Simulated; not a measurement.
# SnH₂+ (doublet): trial inputs and their diagnosis at scale of all distances = 1.753

3 inputs are run for SnH₂+ (doublet) as typed; the log has to tell whether the result can be used and what must change.

Method: the settings change from run to run; program: unnamed code, Gaussian basis.

9 further runs of the same task are left out: 7 that didn't finish, 2 set aside as unsound or not needed.

## 1. The system

The geometry derives from a PBE0/def2-TZVP stationary point (not a proven minimum). All distances are scaled together. No spin-orbit coupling is included. Elements past krypton take def2 core potentials.

3 atoms, charge 1, spin multiplicity 2.

Atoms are counted from 1 here; the program's logs count them from 0.

No contacts short enough for the rule that draws bonds.

## 2. Try 1

The input, in.yaml:

```yaml
crystal:
  periodic: [false, false, false]
  atoms:
    - {symbol: Sn, position_ang: [0.000000, 0.000000, 0.000000]}
    - {symbol: H, position_ang: [0.000000, 0.000000, -2.901916]}
    - {symbol: H, position_ang: [0.000000, 0.000000, 2.901916]}
basis:
  gaussian: {orbitals: def2-TZVP}
total_charge: 1
magnetization: {spin_polarized: false, initial_magnetization: 1}
correlation: {method: ccsd_t, frozen_orbitals: {Sn: 0}}
accuracy: high
output: {forces: true}
```

On the command line:

```console
dft run in.yaml --threads 1 --pin off --events-out ev --progress --plain --max-ram 2393MiB
```

What it wrote:

```text
Functional definition: HF
  name "HF"
  cite "Fock, Z. Phys. 61, 126 (1930) doi:10.1007/BF01340294"
  parent pbe
  exchange = exact_x
  correlation = 0
Error: "frozen_orbitals" has no count for H
```

It took 0.06 s on 1 thread of Arm Neoverse V1, shared host.

What is wrong: The run was refused. The frozen-orbital counts are incomplete or too large. To mend it, leave frozen_orbitals out, or give each element a count that its core has.

## 3. Try 2

The input, in.yaml:

```yaml
crystal:
  periodic: [false, false, false]
  atoms:
    - {symbol: Sn, position_ang: [0.000000, 0.000000, 0.000000]}
    - {symbol: H, position_ang: [0.000000, 0.000000, -2.901916]}
    - {symbol: H, position_ang: [0.000000, 0.000000, 2.901916]}
basis:
  gaussian: {orbitals: def2-SVP, point_charges: [{charge: -0.50, position_ang: [3.771, -0.137, -0.652]}]}
total_charge: 1
magnetization: {spin_polarized: false, initial_magnetization: 1}
correlation: {method: dmrg, electrons: valence}
accuracy: high
scf: {lower_state_search: off}
```

Same command.

What it wrote:

```text
Error: YAML parse error: error: line 11 column 23: unknown variant `dmrg`, expected one of mp2, rpa, ccsd, ccsd_t, bccd, bccd_t, ccsdt, ccsdt_q, ccsdt_q_b, ccsdtq, fci, sc_nevpt2, fic_nevpt4_sd, fic_mrcisd_q, fic_mrcisd_q_relaxed
  --> <input>:11:23
   |
 9 | total_charge: 1
10 | magnetization: {spin_polarized: false, initial_magnetization: 1}
11 | correlation: {method: dmrg, electrons: valence}
   |                       ^ unknown variant `dmrg`, expected one of mp2, rpa, ccsd, ccsd_t, bccd, bccd_t, ccsdt, ccsdt_q, ccsdt_q_b, ccsdtq, fci, sc_nevpt2, fic_nevpt4_sd, fic_mrcisd_q, fic_mrcisd_q_relaxed
12 | accuracy: high
13 | scf: {lower_state_search: off}
   |
```

It took 0.03 s on 1 thread of Arm Neoverse V1, shared host.

Diagnosis: The run was refused. The method's name isn't one that the program knows. Cure: name one from the list in the message.

## 4. Try 3

The input, in.yaml:

```yaml
crystal:
  periodic: [false, false, false]
  atoms:
    - {symbol: Sn, position_ang: [0.300000, 0.000000, -2.601916]}
    - {symbol: H, position_ang: [0.000000, 0.000000, -2.901916]}
    - {symbol: H, position_ang: [0.000000, 0.000000, 2.901916]}
basis:
  gaussian: {orbitals: def2-SVPD}
total_charge: 1
magnetization: {spin_polarized: true, initial_magnetization: 1}
hamiltonian: {xc: {name: PBE}}
correlation: {method: bccd, electrons: valence}
output: {forces: true}
```

Same command.

What it wrote, cut to the lines that bear on the results:

```text
Functional definition: PBE
  name "PBE"
  cite "Perdew, Burke & Ernzerhof, Phys. Rev. Lett. 77, 3865 (1996) doi:10.1103/PhysRevLett.77.3865"
  parent pbe
[...]
584 factors; integrals over basis functions are off by at most 3.0e-4 eV
[...]
mean field -5651.75010973 eV, -207.6979856386 hartree, gradient 2.3e-6 eV, S^2 1.732472; 17 other end points of the search recorded, 0 dependent functions left out
4 core orbitals not correlated: weight in the atoms' cores, before any rotation towards them, 0.974 or more for the frozen orbitals, at most 0.032 for the correlated occupied ones
reference -5626.14968864 eV, -206.7571875161 hartree; 8, 7 occupied and 36, 37 virtual orbitals, 584 factors
second order -2.16120096 eV of doubles, -0.61544245 eV of singles
cycle   1  -3.06779963 eV  change   -3.0e-1 eV  update   5.4e-2
[...]
cycle  10  -3.16217535 eV  change  -6.2e-11 eV  update   1.6e-9
[...]
Total energy: -5629.31186398 eV, -206.8733953167 hartree
Atom 0 at     0.300000     0.000000    -2.601916 Å, force   872.768379     0.000000   872.811224 eV/Å
Atom 1 at     0.000000     0.000000    -2.901916 Å, force  -872.770593    -0.000000  -872.798338 eV/Å
Atom 2 at     0.000000     0.000000     2.901916 Å, force     0.002215     0.000000    -0.012887 eV/Å
Dipole moment:    -0.008734    -0.000000    -0.097413 e Å
```

Wall time 41 s (1 thread of Arm Neoverse V1, shared host); peak memory 0.29 GiB.

Diagnosis: The run converged, which proves nothing about the input. One atom lies on top of another. The shortest distance is 0.42 Å, against 2.90 Å in the geometry of step 1. Its energy belongs to another geometry. To mend it, restore its position.

## 5. Summary

```tsv
try	level	ended	cause	time
1	CCSD(T) on ROHF/def2-TZVP	refused	the frozen-orbital counts are incomplete or too large	0.06 s
2	'dmrg'/def2-SVP	refused	the method's name isn't one that the program knows	0.03 s
3	BCCD/def2-SVPD	converged	one atom lies on top of another	41 s
```

2 refused, 1 converged. The input that converges on a wrong geometry or spin is the dangerous one: no error points at it, so geometry and ⟨S²⟩ have to be checked.
